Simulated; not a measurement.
# Li2Pt: properties at the relaxed cell, part 2 of 4

This session takes Li2Pt and sets out to measure the bulk modulus from energies at several volumes.

DFT PBEsol, scalar-relativistic, plane waves, PAW.

### 4 The cell scaled to 0.94 of its volume

The input, input.yaml:

```yaml
crystal:
  lattice:
    - [4.070248356, 0.0, 0.0]
    - [-2.035124178, 3.524938476, 0.0]
    - [0.0, 0.0, 2.5953239532]
  atoms:
    - { symbol: Li, position: [0.3333333333, 0.6666666667, 0.5] }
    - { symbol: Li, position: [0.6666666667, 0.3333333333, 0.5] }
    - { symbol: Pt, position: [0.0, 0.0, 0.0] }
basis:
  ecutwfc: 420
kpoints:
  mp_grid: { grid: [12, 12, 16] }
hamiltonian:
  xc: pbesol
scf:
  occupations: { method: gaussian, width: 0.1 }
output:
  forces: true
  stress: true
  eigenvalues: true
relax:
  adjacent_minimum: "off"
  f_tol: 0.01
  max_steps: 30
  cell: { stress_tol: 0.1, fix: [volume] }
```

The run is started by

```bash
$ dft run input.yaml --threads 1 --pin off --max-ram 2560MiB --backend cpu --events-out ev --progress --plain --runs-dir out
```

What it wrote:

```text
Warning: RAYON_NUM_THREADS=1 ignored (pool sized by the plan → 1); use --threads N
Engine: dft, x86_64-unknown-linux-gnu
Pseudopotentials: kind: paw
Pseudopotential: Li, paw, valence charge 3, recommended cutoff 420 eV (normal), Li.paw
Pseudopotential: Pt, paw, valence charge 18, recommended cutoff 420 eV (normal), Pt.paw
Functional definition: PBEsol
  exchange = pbesol_x
  correlation = pbesol_c
Crystal: 3 atoms, lattice volume = 37.236 Å³
Basis set: ecut = 420 eV, 717 PW (Γ), exchange–correlation on 60×60×36 points (8 copies of the dense FFT grid, shifted against one another)
Bands: 16, of which v1, the nominal top of the filled ones, is band 12 counted from 1 (11 counted from 0)
Symmetry: 24 space group operations
Space group: P6/mmm (ITA 191), of the structure as read, at distance tolerance 3.3e-5 Å
k-points: 171 of 2304
Non-local potential: Li, projectors of the file, l = 0: 3, l = 1: 2, l = 2: 1
Non-local potential: Pt, projectors of the file, l = 0: 3, l = 1: 2, l = 2: 2, l = 3: 1
PAW form: soft (Blöchl's): semilocal exchange-correlation on the pseudo side does not see the compensation charge
PAW frozen core: Pt, regenerated for the run's functional, and the local potential with it (the file was generated under x = pbe(κ = 0.804, μ = 0.2195149727645171), c = pbe(β = 0.06672455060314922))
PAW one-centre angular grid: Li, 110 points (default); XC on 64 Gauss nodes
PAW one-centre angular grid: Pt, 590 points (default); XC on 64 Gauss nodes
Initial density: superposition of atomic densities (neutral atoms: chi_scale 0, normalization atom), corrected by the library's trained network
Initial wavefunctions: pseudopotential atomic-orbital guess
Functional: x = pbesol(κ = 0.804, μ = 0.12345679012345678), c = pbesol(β = 0.046)
SCF iter   1: F=—  HF=-12791.239017 eV  |F-HF|=—  |Δ(HF+E_count)|=         —  Δρ=3.61e-3  dr2=3.80e-3  ethr=1.77e-3  ⟨swp⟩=4.5  Hψ=11811  notcnv=0
preconditioner: auto → none  [metal: Δε(μ)=0.020 eV  Ē_g=8.557 eV  σ=0.100 eV  W_gap=0.11  n_scr=8 (ndim 8)  ℏωp=21.1 eV  f_vac=0.000  D(μ)=0.53/eV (n_scr^D=0)  sad-step TF]
SCF iter   2: F=—  HF=-12791.237847 eV  |F-HF|=—  |Δ(HF+E_count)|=   1.17e-3  Δρ=1.95e-3  dr2=1.36e-3  ethr=1.58e-5  ⟨swp⟩=2.5  Hψ=5343  notcnv=0
SCF iter   3: F=—  HF=-12791.237161 eV  |F-HF|=—  |Δ(HF+E_count)|=   6.86e-4  Δρ=2.14e-4  dr2=1.78e-5  ethr=5.67e-6  ⟨swp⟩=2.2  Hψ=4039  notcnv=0
SCF iter   4: F=—  HF=-12791.237156 eV  |F-HF|=—  |Δ(HF+E_count)|=   4.47e-6  Δρ=6.31e-5  dr2=1.32e-6  ethr=7.43e-8  ⟨swp⟩=2.7  Hψ=4650  notcnv=0
iter 5 did not close the SCF: its close was put off for the readings that it lacked (scf_convergence_deferred on its scf_iter line)
SCF iter   5: F=-12791.237156 eV  HF=-12791.237156 eV  |F-HF|=1.30e-8  |Δ(HF+E_count)|=   3.76e-7  Δρ=1.10e-5  dr2=3.18e-8  ethr=5.51e-9  ⟨swp⟩=2.2  Hψ=3961  notcnv=0
SCF iter   6: F=-12791.237156 eV  HF=-12791.237156 eV  |F-HF|=1.51e-9  |Δ(HF+E_count)|=   4.26e-9  Δρ=2.32e-6  dr2=2.23e-9  ethr=1.33e-10  ⟨swp⟩=2.4  Hψ=9513  notcnv=0
the search or the solves at the SCF's close seem to have found levels that the self-consistency loop had missed (the run counts 1). By its estimate they hold under 1e-12 electrons; where the run keeps them, the occupations were computed again with them
SCF 1 converged in 6 iterations: F = -12791.237156 eV  dr2 = 2.23e-9
relax step   1: F+E_penalty+E_count = -12791.23715611 eV  Δ(F+E_penalty+E_count) = +0.000e0 eV  max|allowed force component| = 3.855e-18 eV/Å  Δτ_max = 0.0000 Å  P = +5.147 GPa  Ω = 37.236 Å³  fix = [volume]  reactions: volume +5.147 GPa  (6 SCF iters, dr2 threshold 1.00e-7 eV, accepted)
Initial density: handed on by an earlier stage of this run
Initial wavefunctions: those handed on with the density
iter 1 solved again at ethr=2.34e-7 eV; its pass at ethr=3.10e-3 eV (dr2=5.63e-5 eV) is discarded
SCF iter   1: F=—  HF=-12791.238536 eV  |F-HF|=—  |Δ(HF+E_count)|=         —  Δρ=5.37e-4  dr2=5.99e-5  ethr=2.34e-7  ⟨swp⟩=2.4  Hψ=17377  notcnv=0
preconditioner: auto → none  [metal: Δε(μ)=0.032 eV  Ē_g=8.533 eV  σ=0.100 eV  W_gap=0.18  n_scr=8 (ndim 8)  ℏωp=21.1 eV  f_vac=0.000  D(μ)=0.62/eV (n_scr^D=0)]
SCF iter   2: F=—  HF=-12791.238526 eV  |F-HF|=—  |Δ(HF+E_count)|=   1.02e-5  Δρ=2.47e-4  dr2=6.96e-6  ethr=2.34e-7  ⟨swp⟩=1.8  Hψ=3324  notcnv=0
iter 3 did not close the SCF: its close was put off for the readings that it lacked (scf_convergence_deferred on its scf_iter line)
SCF iter   3: F=-12791.238526 eV  HF=-12791.238526 eV  |F-HF|=7.59e-8  |Δ(HF+E_count)|=   2.88e-7  Δρ=4.10e-5  dr2=1.40e-7  ethr=2.90e-8  ⟨swp⟩=2.5  Hψ=3897  notcnv=0
iter 4 did not close the SCF: its close was put off for the readings that it lacked (scf_convergence_deferred on its scf_iter line)
SCF iter   4: F=-12791.238526 eV  HF=-12791.238526 eV  |F-HF|=6.73e-11  |Δ(HF+E_count)|=   8.34e-8  Δρ=1.90e-6  dr2=6.89e-10  ethr=5.84e-10  ⟨swp⟩=1.9  Hψ=4249  notcnv=0
iter 5 did not close the SCF: its close was put off for the readings that it lacked (scf_convergence_deferred on its scf_iter line)
SCF iter   5: F=-12791.238526 eV  HF=-12791.238526 eV  |F-HF|=4.37e-11  |Δ(HF+E_count)|=  2.96e-10  Δρ=4.20e-7  dr2=5.57e-11  ethr=2.87e-12  ⟨swp⟩=2.5  Hψ=4499  notcnv=0
SCF iter   6: F=-12791.238526 eV  HF=-12791.238526 eV  |F-HF|=7.28e-12  |Δ(HF+E_count)|=  1.82e-11  Δρ=8.24e-8  dr2=6.34e-13  ethr=1.00e-12  ⟨swp⟩=1.0  Hψ=6281  notcnv=0
SCF 2 converged in 6 iterations: F = -12791.238526 eV  dr2 = 6.34e-13
relax step   2: F+E_penalty+E_count = -12791.23852593 eV  Δ(F+E_penalty+E_count) = -1.370e-3 eV  max|allowed force component| = 1.234e-17 eV/Å  Δτ_max = 0.0000 Å  P = +4.646 GPa  Ω = 37.236 Å³  energy of the carried Pulay correction = -1.659e-5 eV  fix = [volume]  reactions: volume +4.646 GPa  (6 SCF iters, dr2 threshold 3.00e-7 eV, accepted)
iter 1 solved again at ethr=7.88e-8 eV; its pass at ethr=3.10e-3 eV (dr2=1.89e-5 eV) is discarded
SCF iter   1: F=—  HF=-12791.238597 eV  |F-HF|=—  |Δ(HF+E_count)|=         —  Δρ=9.34e-5  dr2=2.02e-6  ethr=7.88e-8  ⟨swp⟩=2.0  Hψ=14736  notcnv=0
preconditioner: auto → none  [metal: Δε(μ)=0.017 eV  Ē_g=8.532 eV  σ=0.100 eV  W_gap=0.10  n_scr=8 (ndim 8)  ℏωp=21.1 eV  f_vac=0.000  D(μ)=0.60/eV (n_scr^D=0)]
SCF iter   2: F=—  HF=-12791.238599 eV  |F-HF|=—  |Δ(HF+E_count)|=   1.94e-6  Δρ=4.21e-5  dr2=2.18e-7  ethr=8.40e-9  ⟨swp⟩=2.5  Hψ=3971  notcnv=0
iter 3 did not close the SCF: its close was put off for the readings that it lacked (scf_convergence_deferred on its scf_iter line)
SCF iter   3: F=-12791.238599 eV  HF=-12791.238599 eV  |F-HF|=2.60e-9  |Δ(HF+E_count)|=   4.38e-9  Δρ=7.54e-6  dr2=4.69e-9  ethr=9.10e-10  ⟨swp⟩=2.4  Hψ=3834  notcnv=0
iter 4 did not close the SCF: its close was put off for the readings that it lacked (scf_convergence_deferred on its scf_iter line)
SCF iter   4: F=-12791.238599 eV  HF=-12791.238599 eV  |F-HF|=1.82e-11  |Δ(HF+E_count)|=   2.70e-9  Δρ=3.41e-7  dr2=3.34e-11  ethr=1.95e-11  ⟨swp⟩=2.0  Hψ=4279  notcnv=0
iter 5 did not close the SCF: its close was put off for the readings that it lacked (scf_convergence_deferred on its scf_iter line)
SCF iter   5: F=-12791.238599 eV  HF=-12791.238599 eV  |F-HF|=3.64e-12  |Δ(HF+E_count)|=  3.64e-12  Δρ=8.43e-8  dr2=1.93e-12  ethr=1.00e-12  ⟨swp⟩=1.0  Hψ=2758  notcnv=0
SCF iter   6: F=-12791.238599 eV  HF=-12791.238599 eV  |F-HF|=0.00e0  |Δ(HF+E_count)|=  3.64e-12  Δρ=2.04e-8  dr2=3.96e-14  ethr=1.00e-12  ⟨swp⟩=1.0  Hψ=6156  notcnv=0
SCF 3 converged in 6 iterations: F = -12791.238599 eV  dr2 = 3.96e-14
relax step   3: F+E_penalty+E_count = -12791.23859920 eV  Δ(F+E_penalty+E_count) = -7.327e-5 eV  max|allowed force component| = 3.084e-17 eV/Å  Δτ_max = 0.0000 Å  P = +4.730 GPa  Ω = 37.236 Å³  energy of the carried Pulay correction = -1.368e-5 eV  fix = [volume]  reactions: volume +4.730 GPa  (6 SCF iters, dr2 threshold 2.05e-7 eV, accepted)
Initial wavefunctions: pseudopotential atomic-orbital guess (no wavefunctions were taken with the density)
iter 1 solved again at ethr=2.07e-8 eV; its pass at ethr=3.10e-3 eV (dr2=4.98e-6 eV) is discarded
SCF iter   1: F=—  HF=-12791.238606 eV  |F-HF|=—  |Δ(HF+E_count)|=         —  Δρ=2.64e-5  dr2=1.19e-8  ethr=2.07e-8  ⟨swp⟩=3.0  Hψ=19313  notcnv=0
preconditioner: auto → none  [metal: Δε(μ)=0.018 eV  Ē_g=8.533 eV  σ=0.100 eV  W_gap=0.10  n_scr=8 (ndim 8)  ℏωp=21.1 eV  f_vac=0.000  D(μ)=0.60/eV (n_scr^D=0)]
SCF iter   2: F=—  HF=-12791.238611 eV  |F-HF|=—  |Δ(HF+E_count)|=   5.30e-6  Δρ=1.29e-5  dr2=2.32e-9  ethr=4.97e-11  ⟨swp⟩=2.0  Hψ=4543  notcnv=0
iter 3 did not close the SCF: its close was put off for the readings that it lacked (scf_convergence_deferred on its scf_iter line)
SCF iter   3: F=-12791.238611 eV  HF=-12791.238611 eV  |F-HF|=8.91e-11  |Δ(HF+E_count)|=   8.06e-9  Δρ=1.25e-6  dr2=4.50e-11  ethr=9.68e-12  ⟨swp⟩=2.7  Hψ=4506  notcnv=0
iter 4 did not close the SCF: its close was put off for the readings that it lacked (scf_convergence_deferred on its scf_iter line)
SCF iter   4: F=-12791.238611 eV  HF=-12791.238611 eV  |F-HF|=1.82e-12  |Δ(HF+E_count)|=  9.64e-11  Δρ=2.32e-7  dr2=3.30e-12  ethr=1.00e-12  ⟨swp⟩=1.0  Hψ=2736  notcnv=0
iter 5 did not close the SCF: its close was put off for the readings that it lacked (scf_convergence_deferred on its scf_iter line)
SCF iter   5: F=-12791.238611 eV  HF=-12791.238611 eV  |F-HF|=3.64e-12  |Δ(HF+E_count)|=  1.82e-12  Δρ=2.58e-8  dr2=2.87e-13  ethr=1.00e-12  ⟨swp⟩=1.0  Hψ=2736  notcnv=0
iter 6 did not close the SCF: its close was put off for the readings that it lacked (scf_convergence_deferred on its scf_iter line)
SCF iter   6: F=-12791.238611 eV  HF=-12791.238611 eV  |F-HF|=0.00e0  |Δ(HF+E_count)|=    0.00e0  Δρ=3.54e-9  dr2=8.67e-16  ethr=1.00e-12  ⟨swp⟩=1.0  Hψ=2736  notcnv=0
SCF iter   7: F=-12791.238611 eV  HF=-12791.238611 eV  |F-HF|=1.09e-11  |Δ(HF+E_count)|=  5.46e-12  Δρ=5.00e-10  dr2=2.61e-17  ethr=1.00e-12  ⟨swp⟩=1.0  Hψ=6156  notcnv=0
SCF 4 converged in 7 iterations: F = -12791.238611 eV  dr2 = 2.61e-17
relax step   4: F+E_penalty+E_count = -12791.23861082 eV  Δ(F+E_penalty+E_count) = -1.163e-5 eV  max|allowed force component| = 4.472e-17 eV/Å  Δτ_max = 0.0000 Å  P = +4.730 GPa  Ω = 37.236 Å³  fix = [volume]  reactions: volume +4.730 GPa  stress off target by 1.33e-2 GPa on what of the cell is left free  SCF on the basis re-selected at this cell (its energy is not comparable with the rows above)  (7 SCF iters)
basis re-selected at this cell: Δ(F+E_penalty+E_count) = -1.163e-5 eV, ΔP = -0.001 GPa vs the last step (what re-selecting the basis moved, of the pressure what is left beyond the Pulay correction that the steps carried, after the strain that the cell walked since its last selection, with what the two solves' SCF thresholds leave and, on support functions, any second-order correction that the steps lacked; it is no measure of the basis error at this ecutwfc). This SCF's stress stands 1.33e-2 GPa from its target on what of the cell is left free (relax.cell.stress_tol is 1.00e-1 GPa) and its largest allowed force component is 4.47e-17 eV/Å (relax.f_tol is 1.00e-2 eV/Å): within both
SCF converged after 7 iterations
Free energy (F): -12791.238611 eV
Harris-Foulkes:  -12791.238611 eV  (|F-HF|=1.09e-11)
Internal energy: -12791.235607 eV  (E = F + TS)
E sigma→0 (E₀):  -12791.237109 eV
Entropy (-TS):   -0.003004 eV (-1.001 meV/atom)
Fermi energy:    11.188916 eV
--- Per-component energies (eV) ---
  E_band       = -456.578386
  E_kinetic    = 687.653069
  E_local      = -2559.429977  (includes V_loc(G=0)·N_el)
  E_nonlocal   = 137.332145
  E_hartree    = 963.378945
  E_xc         = -283.326394
  E_vxc        = -332.243468  (∫ρ·V_xc dr)
  E_paw        = -9356.558600  (= ΣΔE_a)
  E_vpaw       = -316.648272  (= ΣTr[D̂ρ^β])
  E_aug_tail   = 0.000227  (compensation charges beyond the density's cutoff)
  E_ewald      = -2380.572003
  E_core_change = 0.286981  (= ΣΔE_core)
  E_smearing   = -0.003004  (= −TS)
  E_closure    = 0.000000  (closes the sum)
  Σ components = -12791.238611   (vs F -12791.238611, Δ=0.00e0)
--- Forces (eV/Å), atoms counted from 1 ---
  atom   1  Li     0.00000000     0.00000000     0.00000000
  atom   2  Li    -0.00000000    -0.00000000    -0.00000000
  atom   3  Pt    -0.00000000     0.00000000     0.00000000
  max |Σ_I F_I| component: 4.63e-18 eV/Å
--- Stress (GPa, compression-positive) ---
        4.736191       0.000000       0.000000
        0.000000       4.736191      -0.000000
        0.000000      -0.000000       4.716311
  P = ⅓ Tr σ = 4.7296 GPa (47.296 kbar)
--- Band table (eV; the first three rows and the last of 171) ---
  k-point 0: bands = ["-86.7424", "-40.8971", "-40.8971", "-40.8101", "-33.8190", "-33.6679", "4.1173", "6.3845", "7.5390", "7.5390", "10.4632", "10.4632", "15.2187", "15.2187", "18.0241", "18.0241"]
  k-point 1: bands = ["-86.7414", "-40.8953", "-40.8953", "-40.8286", "-33.8174", "-33.6667", "4.2515", "6.4604", "7.5801", "7.5801", "10.2302", "10.2302", "15.5107", "15.5107", "18.0268", "18.0268"]
  k-point 2: bands = ["-86.7386", "-40.8903", "-40.8903", "-40.8812", "-33.8127", "-33.6633", "4.6259", "6.7038", "7.6998", "7.6998", "9.6711", "9.6711", "16.2504", "16.2504", "18.0315", "18.0315"]
  k-point 170: bands = ["-86.7159", "-41.2836", "-40.8519", "-40.8519", "-33.7069", "-33.7069", "6.6622", "6.6622", "8.7098", "8.7098", "9.8107", "12.2102", "13.5230", "13.5230", "16.6285", "19.3499"]
--- Relaxed structure (3 steps of the walk, 3 accepted, 1 SCFs on fresh bases) ---
  F+E_penalty+E_count = -12791.23861082 eV   max|allowed force component| = 4.472e-17 eV/Å   (the final SCF, on the basis selected at the relaxed cell)
  cell:  # Å, volume = 37.2361 Å³
    - [4.057329438224424, 0.0, 0.0]
    - [-2.028664719112212, 3.513750365024796, 0.0]
    - [0.0, 0.0, 2.611877775924075]
  atoms:
    - { symbol: Li, position: [0.33333333333333326, 0.6666666666666665, 0.5] }
    - { symbol: Li, position: [0.6666666666666665, 0.33333333333333326, 0.5] }
    - { symbol: Pt, position: [3.9227715434442815e-35, -3.035403560938464e-36, 0.0] }
```

It took 21 s on 1 thread of Intel Xeon Platinum 8259CL at 2.50GHz (Skylake/Cascade Lake), shared host; peak memory 0.47 GiB.

Step by step:

```
step  E - E(step 1) (eV/cell)  largest force component (eV/Å)  pressure (GPa)  volume (Å³)
   1                   0.0000                          0.0000            5.15        37.24
   2                  -0.0014                          0.0000            4.65        37.24
   3                  -0.0014                          0.0000            4.73        37.24
   4                  -0.0015                          0.0000            4.73        37.24
```

Step 1 is the start. Step 4 repeats the geometry before it on a plane-wave basis chosen anew for that cell, so its energy need not be comparable with the rows above.

|  | before | after | change |
| --- | --- | --- | --- |
| a (Å) | 4.070 | 4.057 | -0.3 % |
| b (Å) | 4.070 | 4.057 | -0.3 % |
| c (Å) | 2.595 | 2.612 | +0.6 % |
| volume (Å³/atom) | 12.41 | 12.41 | 0.0 % |
| shortest distance (Å) | 2.350 | 2.343 | -0.3 % |
| space group (0.01 Å) | P6/mmm | P6/mmm | same |

The run keeps the 24 symmetry operations of the start, so it could not have lowered the symmetry.

(Continued in part 3 of 4.)
